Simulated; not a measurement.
# ErGa: from a guess to a relaxed structure

The task: take a trial cell of ErGa to zero force and stress, then test the end with a random kick.

Computed with an electronic-structure code (DFT PBE, scalar-relativistic, plane waves, PAW; 4f electrons in the core of a trivalent norm-conserving potential, unless a step's input says otherwise).

### Step 1. Starting point

It takes space group Fm-3m (No. 225, cubic). Conventional cell: a = 5.553 Å, b = 5.553 Å, c = 5.553 Å, α = 90.00°, β = 90.00°, γ = 90.00°. Er (site symmetry m-3m) is surrounded by 6 Ga at 2.78 Å. Ga (site symmetry m-3m) is surrounded by 6 Er at 2.78 Å.

As a file:

```cif
data_structure
_symmetry_space_group_name_H-M 'P 1'
_symmetry_Int_Tables_number 1
_cell_length_a 3.9263
_cell_length_b 3.9263
_cell_length_c 3.9263
_cell_angle_alpha 60.000
_cell_angle_beta 60.000
_cell_angle_gamma 60.000
_cell_volume 42.80
loop_
_atom_site_label
_atom_site_type_symbol
_atom_site_fract_x
_atom_site_fract_y
_atom_site_fract_z
_atom_site_occupancy
Er1 Er 0.00000 0.00000 0.00000 1
Ga1 Ga 0.50000 0.50000 0.50000 1
```

Recipe of the guess: species swapped into a database cell of GdP (Fm-3m, No. 225), with Er on the Gd sites and Ga on the P sites. The dimensions are guesses.

### Step 2. The guess as it stands, on a coarse mesh

input.yaml

```yaml
crystal:
  lattice:
    - [0.0, 2.77632186, 2.77632186]
    - [2.77632186, 0.0, 2.77632186]
    - [2.77632186, 2.77632186, 0.0]
  atoms:
    - { symbol: Er, position: [0.0, 0.0, 0.0] }
    - { symbol: Ga, position: [0.5, 0.5, 0.5] }
basis:
  ecutwfc: 770
kpoints:
  mp_grid: { grid: [6, 6, 6] }
hamiltonian:
  xc: pbe
  pseudopotentials:
    kind: paw
    paw: { Er: "pseudopotentials/pbe/nc/lanthanide_3plus/Er.nc.paw" }
scf:
  occupations: { method: gaussian, width: 0.1 }
  lower_state_search: "off"
output:
  forces: true
  stress: true
  eigenvalues: true
```

Launch:

```sh
$ dft run input.yaml --threads 1 --pin off --max-ram 2560MiB --backend cpu --events-out ev --progress --plain --runs-dir out
```

Standard output, cut to the lines that bear on the results:

```text
[...]
SCF converged after 8 iterations
Free energy (F): -5011.652819 eV
[...]
E sigma→0 (E₀):  -5011.641400 eV
Entropy (-TS):   -0.022837 eV (-11.419 meV/atom)
Fermi energy:    11.218313 eV
[...]
--- Forces (eV/Å), atoms counted from 1 ---
  atom   1  Er    -0.00000000     0.00000000    -0.00000000
  atom   2  Ga     0.00000000     0.00000000    -0.00000000
[...]
--- Stress (GPa, compression-positive) ---
       13.665437      -0.000000       0.000000
       -0.000000      13.665437       0.000000
        0.000000       0.000000      13.665437
  P = ⅓ Tr σ = 13.6654 GPa (136.654 kbar)
--- Band table (eV; the first three rows and the last of 16) ---
  k-point 0: bands = ["-38.8084", "-12.6476", "-12.6476", "-12.6476", "-3.1944", "-3.1944", "-3.1268", "-3.1268", "-3.1268", "2.8027", "13.1788", "13.1788", "13.1788", "14.4621", "14.4621", "15.6089"]
[...]
```

Wall time 2 s (1 thread of Arm Neoverse V1, shared host); peak memory 0.31 GiB.

The probe gives pressure 13.7 GPa, largest force 0.00 eV/Å, gap on this mesh none (metal). A cheap, loose relaxation comes first.

### Step 3. Coarse relaxation

Edit input.yaml of step 2 so:

```diff
@@ -24 +24,6 @@
   eigenvalues: true
+relax:
+  adjacent_minimum: "off"
+  f_tol: 0.04
+  max_steps: 70
+  cell: { stress_tol: 0.4 }
```

Launch:

```sh
$ dft run input.yaml --threads 1 --pin off --max-ram 2560MiB --backend cpu --events-out ev --progress --plain --runs-dir out
```

Standard output:

```text
Warning: RAYON_NUM_THREADS=1 ignored (pool sized by the plan → 1); use --threads N
Er: read from a norm-conserving record beside PAW files; such a site has no one-centre terms, and under a hybrid no exact exchange with its core (scaled_semilocal), whatever hamiltonian.pseudopotentials.frozen_core_exchange says
Engine: dft, aarch64-unknown-linux-gnu
Pseudopotentials: kind: paw
Pseudopotential: Er, nc, valence charge 11, recommended cutoff 761.918815 eV (normal), <dir>
Pseudopotential: Ga, paw, valence charge 13, recommended cutoff 420 eV (normal), Ga.paw
Functional definition: PBE
  parameter kappa = 0.804
  parameter beta = 0.06672455060314922
  exchange = pbe_x(kappa = kappa, mu = beta*pi^2/3)
  correlation = pbe_c(beta = beta)
Crystal: 2 atoms, lattice volume = 42.800 Å³
Basis set: ecut = 770 eV, 2085 PW (Γ), exchange–correlation on 72×72×72 points (8 copies of the dense FFT grid, shifted against one another)
Bands: 16, of which v1, the nominal top of the filled ones, is band 12 counted from 1 (11 counted from 0)
Symmetry: 48 space group operations
Space group: Fm-3m (ITA 225), of the structure as read, at distance tolerance 3.5e-5 Å
k-points: 16 of 216
Non-local potential: Er, projectors of the file, l = 0: 2, l = 1: 2, l = 2: 2, l = 3: 1
Non-local potential: Ga, projectors of the file, l = 0: 2, l = 1: 2, l = 2: 3, l = 3: 1
PAW form: soft (Blöchl's): semilocal exchange-correlation on the pseudo side does not see the compensation charge
PAW one-centre angular grid: Ga, 590 points (default); XC on 64 Gauss nodes
Initial density: superposition of atomic densities (chi_scale 0.1, normalization cell, long waves kept (reshape's long-wave potential 0.00 eV rms))
Initial wavefunctions: pseudopotential atomic-orbital guess
Functional: x = pbe(κ = 0.804, μ = 0.2195149727645171), c = pbe(β = 0.06672455060314922)
SCF iter   1: F=—  HF=-5011.953787 eV  |F-HF|=—  |Δ(HF+E_count)|=         —  Δρ=4.47e-2  dr2=7.84e-1  ethr=3.10e-3  ⟨swp⟩=5.9  Hψ=1567  notcnv=0
preconditioner: auto → Kerker (q_TF=auto, 2.478 Å⁻¹)  [metal: Δε(μ)=0.064 eV  Ē_g=16.072 eV  σ=0.100 eV  W_gap=0.32  n_scr=14 (ndim 8)  ℏωp=26.6 eV  f_vac=0.000  D(μ)=4.95/eV (n_scr^D=64)]
SCF iter   2: F=—  HF=-5011.712790 eV  |F-HF|=—  |Δ(HF+E_count)|=   2.41e-1  Δρ=1.58e-2  dr2=1.12e-1  ethr=3.10e-3  ⟨swp⟩=2.9  Hψ=610  notcnv=0  defer=3
SCF iter   3: F=—  HF=-5011.662475 eV  |F-HF|=—  |Δ(HF+E_count)|=   5.03e-2  Δρ=1.05e-2  dr2=5.21e-2  ethr=4.66e-4  ⟨swp⟩=2.0  Hψ=424  notcnv=0  defer=3
SCF iter   4: F=—  HF=-5011.650459 eV  |F-HF|=—  |Δ(HF+E_count)|=   1.20e-2  Δρ=2.94e-3  dr2=1.47e-3  ethr=2.17e-4  ⟨swp⟩=2.9  Hψ=468  notcnv=0  defer=3
SCF iter   5: F=—  HF=-5011.652821 eV  |F-HF|=—  |Δ(HF+E_count)|=   2.36e-3  Δρ=6.00e-4  dr2=6.01e-5  ethr=6.12e-6  ⟨swp⟩=2.1  Hψ=447  notcnv=0  defer=3
SCF iter   6: F=—  HF=-5011.652816 eV  |F-HF|=—  |Δ(HF+E_count)|=   4.80e-6  Δρ=9.85e-5  dr2=1.98e-6  ethr=2.50e-7  ⟨swp⟩=2.4  Hψ=446  notcnv=0  defer=3
SCF iter   7: F=—  HF=-5011.652819 eV  |F-HF|=—  |Δ(HF+E_count)|=   2.20e-6  Δρ=2.73e-5  dr2=2.59e-7  ethr=8.25e-9  ⟨swp⟩=2.0  Hψ=369  notcnv=0  defer=3
SCF iter   8: F=-5011.652819 eV  HF=-5011.652819 eV  |F-HF|=3.51e-9  |Δ(HF+E_count)|=   1.91e-8  Δρ=3.38e-6  dr2=7.10e-9  ethr=4.17e-10  ⟨swp⟩=8.1  Hψ=1524  notcnv=0
SCF 1 converged in 8 iterations: F = -5011.652819 eV  dr2 = 7.10e-9
relax step   1: F+E_penalty+E_count = -5011.65281852 eV  Δ(F+E_penalty+E_count) = +0.000e0 eV  max|allowed force component| = 2.748e-29 eV/Å  Δτ_max = 0.0000 Å  P = +13.665 GPa  Ω = 42.800 Å³  (8 SCF iters, dr2 threshold 1.00e-7 eV, accepted)
Crystal: 2 atoms, lattice volume = 49.369 Å³
Basis set: ecut = 770 eV, 2421 PW (Γ), exchange–correlation on 72×72×72 points (8 copies of the dense FFT grid, shifted against one another)
Initial density: handed on by an earlier stage of this run
Initial wavefunctions: those handed on with the density
iter 1 solved again at ethr=2.06e-4 eV; its pass at ethr=3.10e-3 eV (dr2=4.96e-2 eV) is discarded
SCF iter   1: F=—  HF=-5011.958055 eV  |F-HF|=—  |Δ(HF+E_count)|=         —  Δρ=8.03e-3  dr2=4.87e-2  ethr=2.06e-4  ⟨swp⟩=1.3  Hψ=2195  notcnv=0
preconditioner: auto → Kerker (q_TF=auto, 2.419 Å⁻¹)  [metal: Δε(μ)=0.030 eV  Ē_g=17.096 eV  σ=0.100 eV  W_gap=0.17  n_scr=14 (ndim 8)  ℏωp=24.8 eV  f_vac=0.000  D(μ)=4.23/eV (n_scr^D=58)]
SCF iter   2: F=—  HF=-5011.944531 eV  |F-HF|=—  |Δ(HF+E_count)|=   1.35e-2  Δρ=3.82e-3  dr2=1.38e-2  ethr=2.03e-4  ⟨swp⟩=2.9  Hψ=482  notcnv=0
SCF iter   3: F=—  HF=-5011.938793 eV  |F-HF|=—  |Δ(HF+E_count)|=   5.74e-3  Δρ=1.87e-3  dr2=2.52e-3  ethr=5.76e-5  ⟨swp⟩=2.1  Hψ=409  notcnv=0
SCF iter   4: F=—  HF=-5011.937440 eV  |F-HF|=—  |Δ(HF+E_count)|=   1.35e-3  Δρ=5.87e-4  dr2=7.08e-5  ethr=1.05e-5  ⟨swp⟩=3.2  Hψ=587  notcnv=0
SCF iter   5: F=—  HF=-5011.937555 eV  |F-HF|=—  |Δ(HF+E_count)|=   1.15e-4  Δρ=2.33e-4  dr2=2.46e-5  ethr=2.95e-7  ⟨swp⟩=2.9  Hψ=584  notcnv=0  defer=1
SCF iter   6: F=—  HF=-5011.937560 eV  |F-HF|=—  |Δ(HF+E_count)|=   4.67e-6  Δρ=4.21e-5  dr2=1.01e-6  ethr=1.02e-7  ⟨swp⟩=2.2  Hψ=424  notcnv=0  defer=1
SCF iter   7: F=-5011.937561 eV  HF=-5011.937561 eV  |F-HF|=3.07e-8  |Δ(HF+E_count)|=   5.41e-7  Δρ=1.51e-5  dr2=8.29e-8  ethr=8.33e-10  ⟨swp⟩=10.5  Hψ=1780  notcnv=0
SCF 2 converged in 7 iterations: F = -5011.937561 eV  dr2 = 8.29e-8
relax step   2: F+E_penalty+E_count = -5011.93756053 eV  Δ(F+E_penalty+E_count) = -2.847e-1 eV  max|allowed force component| = 1.104e-29 eV/Å  Δτ_max = 0.0000 Å  P = +1.520 GPa  Ω = 49.369 Å³  energy of the carried Pulay correction = -2.021e-4 eV  (7 SCF iters, dr2 threshold 2.00e-7 eV, accepted)
Crystal: 2 atoms, lattice volume = 50.335 Å³
iter 1 solved again at ethr=2.67e-6 eV; its pass at ethr=3.10e-3 eV (dr2=6.41e-4 eV) is discarded
SCF iter   1: F=—  HF=-5011.943252 eV  |F-HF|=—  |Δ(HF+E_count)|=         —  Δρ=9.68e-4  dr2=7.41e-4  ethr=2.67e-6  ⟨swp⟩=2.8  Hψ=1981  notcnv=0
preconditioner: auto → Kerker (q_TF=auto, 2.411 Å⁻¹)  [metal: Δε(μ)=0.047 eV  Ē_g=12.876 eV  σ=0.100 eV  W_gap=0.25  n_scr=14 (ndim 8)  ℏωp=20.9 eV  f_vac=0.000  D(μ)=4.35/eV (n_scr^D=58)]
SCF iter   2: F=—  HF=-5011.943057 eV  |F-HF|=—  |Δ(HF+E_count)|=   1.95e-4  Δρ=4.50e-4  dr2=2.03e-4  ethr=2.67e-6  ⟨swp⟩=2.2  Hψ=393  notcnv=0
SCF iter   3: F=—  HF=-5011.942975 eV  |F-HF|=—  |Δ(HF+E_count)|=   8.17e-5  Δρ=2.39e-4  dr2=4.25e-5  ethr=8.45e-7  ⟨swp⟩=2.1  Hψ=389  notcnv=0
SCF iter   4: F=—  HF=-5011.942961 eV  |F-HF|=—  |Δ(HF+E_count)|=   1.48e-5  Δρ=6.17e-5  dr2=9.26e-7  ethr=1.77e-7  ⟨swp⟩=3.4  Hψ=526  notcnv=0
SCF iter   5: F=—  HF=-5011.942962 eV  |F-HF|=—  |Δ(HF+E_count)|=   1.57e-6  Δρ=2.35e-5  dr2=2.90e-7  ethr=8.33e-10  ⟨swp⟩=9.0  Hψ=1658  notcnv=0
SCF iter   6: F=-5011.942962 eV  HF=-5011.942962 eV  |F-HF|=1.88e-8  |Δ(HF+E_count)|=   1.15e-7  Δρ=8.57e-6  dr2=3.82e-8  ethr=8.33e-10  ⟨swp⟩=5.6  Hψ=1118  notcnv=0
SCF 3 converged in 6 iterations: F = -5011.942962 eV  dr2 = 3.82e-8
relax step   3: F+E_penalty+E_count = -5011.94296201 eV  Δ(F+E_penalty+E_count) = -5.401e-3 eV  max|allowed force component| = 8.184e-30 eV/Å  Δτ_max = 0.0000 Å  P = +0.301 GPa  Ω = 50.335 Å³  energy of the carried Pulay correction = -2.295e-4 eV  (6 SCF iters, dr2 threshold 2.00e-7 eV, accepted)
Basis set: ecut = 770 eV, 2421 PW (Γ), exchange–correlation on 80×80×80 points (8 copies of the dense FFT grid, shifted against one another)
Initial wavefunctions: pseudopotential atomic-orbital guess (no wavefunctions were taken with the density)
iter 1 solved again at ethr=1.05e-8 eV; its pass at ethr=3.10e-3 eV (dr2=2.52e-6 eV) is discarded
SCF iter   1: F=—  HF=-5011.944538 eV  |F-HF|=—  |Δ(HF+E_count)|=         —  Δρ=2.13e-4  dr2=1.31e-6  ethr=1.05e-8  ⟨swp⟩=4.0  Hψ=2428  notcnv=0
preconditioner: auto → Kerker (q_TF=auto, 2.411 Å⁻¹)  [metal: Δε(μ)=0.051 eV  Ē_g=12.829 eV  σ=0.100 eV  W_gap=0.28  n_scr=14 (ndim 8)  ℏωp=20.9 eV  f_vac=0.000  D(μ)=4.36/eV (n_scr^D=58)]
SCF iter   2: F=—  HF=-5011.944544 eV  |F-HF|=—  |Δ(HF+E_count)|=   5.50e-6  Δρ=1.11e-4  dr2=3.61e-7  ethr=5.47e-9  ⟨swp⟩=1.6  Hψ=370  notcnv=0
SCF iter   3: F=-5011.944546 eV  HF=-5011.944546 eV  |F-HF|=3.63e-10  |Δ(HF+E_count)|=   2.09e-6  Δρ=2.01e-6  dr2=1.24e-9  ethr=5.33e-12  ⟨swp⟩=5.9  Hψ=1662  notcnv=0
SCF 4 converged in 3 iterations: F = -5011.944546 eV  dr2 = 1.24e-9
relax step   4: F+E_penalty+E_count = -5011.94454581 eV  Δ(F+E_penalty+E_count) = -1.584e-3 eV  max|allowed force component| = 7.823e-30 eV/Å  Δτ_max = 0.0000 Å  P = +0.380 GPa  Ω = 50.335 Å³  stress off target by 3.80e-1 GPa  SCF on the basis re-selected at this cell (its energy is not comparable with the rows above)  (3 SCF iters)
basis re-selected at this cell: Δ(F+E_penalty+E_count) = -1.584e-3 eV, ΔP = +0.079 GPa vs the last step (what re-selecting the basis moved, of the pressure what is left beyond the Pulay correction that the steps carried, after the strain that the cell walked since its last selection, with what the two solves' SCF thresholds leave and, on support functions, any second-order correction that the steps lacked; it is no measure of the basis error at this ecutwfc). The dense FFT grid was sized anew with the basis: this SCF ran on 40×40×40 points, the steps before it on 36×36×36, so part of this shift can come from that change (see relax.cell in the input reference). This SCF's stress stands 3.80e-1 GPa from its target on what of the cell is left free (relax.cell.stress_tol is 4.00e-1 GPa) and its largest allowed force component is 7.82e-30 eV/Å (relax.f_tol is 4.00e-2 eV/Å): within both
SCF converged after 3 iterations
Free energy (F): -5011.944546 eV
Harris-Foulkes:  -5011.944546 eV  (|F-HF|=3.63e-10)
Internal energy: -5011.922750 eV  (E = F + TS)
E sigma→0 (E₀):  -5011.933648 eV
Entropy (-TS):   -0.021795 eV (-10.898 meV/atom)
Fermi energy:    9.263587 eV
--- Per-component energies (eV) ---
  E_band       = -185.535670
  E_kinetic    = 418.360447
  E_local      = -2573.495854  (includes V_loc(G=0)·N_el)
  E_nonlocal   = 414.486326
  E_hartree    = 1111.898990
  E_xc         = -383.302483
  E_vxc        = -266.197004  (∫ρ·V_xc dr)
  E_paw        = -1983.700843  (= ΣΔE_a)
  E_vpaw       = -402.488148  (= ΣTr[D̂ρ^β])
  E_aug_tail   = -0.000002  (compensation charges beyond the density's cutoff)
  E_ewald      = -2016.169333
  E_smearing   = -0.021795  (= −TS)
  E_closure    = -0.000000  (closes the sum)
  Σ components = -5011.944546   (vs F -5011.944546, Δ=0.00e0)
--- Forces (eV/Å), atoms counted from 1 ---
  atom   1  Er    -0.00000000     0.00000000     0.00000000
  atom   2  Ga     0.00000000    -0.00000000     0.00000000
  max |Σ_I F_I| component: 1.38e-29 eV/Å
--- Stress (GPa, compression-positive) ---
        0.380128      -0.000000      -0.000000
       -0.000000       0.380128      -0.000000
       -0.000000      -0.000000       0.380128
  P = ⅓ Tr σ = 0.3801 GPa (3.801 kbar)
--- Band table (eV; the first three rows and the last of 16) ---
  k-point 0: bands = ["-41.4371", "-15.2148", "-15.2148", "-15.2148", "-5.0718", "-5.0718", "-5.0234", "-5.0234", "-5.0234", "1.3848", "11.0663", "11.0663", "11.0663", "12.0515", "12.0515", "12.9773"]
  k-point 1: bands = ["-41.4361", "-15.2477", "-15.2200", "-15.2200", "-5.0623", "-5.0623", "-5.0210", "-5.0191", "-5.0191", "1.8039", "9.6882", "10.4482", "10.4482", "11.6514", "11.6514", "12.5988"]
  k-point 2: bands = ["-41.4340", "-15.3125", "-15.2306", "-15.2306", "-5.0433", "-5.0433", "-5.0160", "-5.0105", "-5.0105", "2.9477", "7.3780", "9.3657", "9.3657", "12.5808", "12.5808", "12.7629"]
  k-point 15: bands = ["-41.4317", "-15.3110", "-15.2774", "-15.2650", "-5.0658", "-5.0457", "-5.0244", "-5.0047", "-4.9966", "3.7397", "7.9949", "8.5208", "8.8990", "12.1575", "13.1787", "13.6840"]
--- Relaxed structure (3 steps of the walk, 3 accepted, 1 SCFs on fresh bases) ---
  F+E_penalty+E_count = -5011.94454581 eV   max|allowed force component| = 7.823e-30 eV/Å   (the final SCF, on the basis selected at the relaxed cell)
  cell:  # Å, volume = 50.3347 Å³
    - [1.3104659947103345e-33, 2.9305274220498623, 2.9305274220498623]
    - [2.9305274220498623, 5.895504672436225e-34, 2.9305274220498623]
    - [2.9305274220498623, 2.9305274220498623, 4.605738626609529e-34]
  atoms:
    - { symbol: Er, position: [1.734245920958413e-35, -8.671229604796868e-36, -3.7575328287413677e-35] }
    - { symbol: Ga, position: [0.5, 0.5, 0.5] }
```

It took 9 s on 1 thread of Arm Neoverse V1, shared host; peak memory 0.34 GiB.

The steps of the relaxation:

| step | E - E(step 1) (eV/cell) | largest force component (eV/Å) | pressure (GPa) | volume (Å³) |
| --- | --- | --- | --- | --- |
| 1 | 0.0000 | 0.0000 | 13.67 | 42.80 |
| 2 | -0.2847 | 0.0000 | 1.52 | 49.37 |
| 3 | -0.2901 | 0.0000 | 0.30 | 50.33 |
| 4 | -0.2917 | 0.0000 | 0.38 | 50.33 |

Step 1 is the start. Step 4 repeats the geometry before it on a plane-wave basis chosen anew for that cell, so its energy need not be comparable with the rows above.

Lengths and angles in the start's conventional setting:

|  | before | after | change |
| --- | --- | --- | --- |
| a (Å) | 5.553 | 5.861 | +5.6 % |
| b (Å) | 5.553 | 5.861 | +5.6 % |
| c (Å) | 5.553 | 5.861 | +5.6 % |
| volume (Å³/atom) | 21.40 | 25.17 | +17.6 % |
| shortest distance (Å) | 2.776 | 2.931 | +5.6 % |
| space group (0.01 Å) | Fm-3m | Fm-3m | same |

Forces and stress were held to the start's 48 operations: a distortion of lower symmetry was not tested.

(Continued in part 2 of 3.)
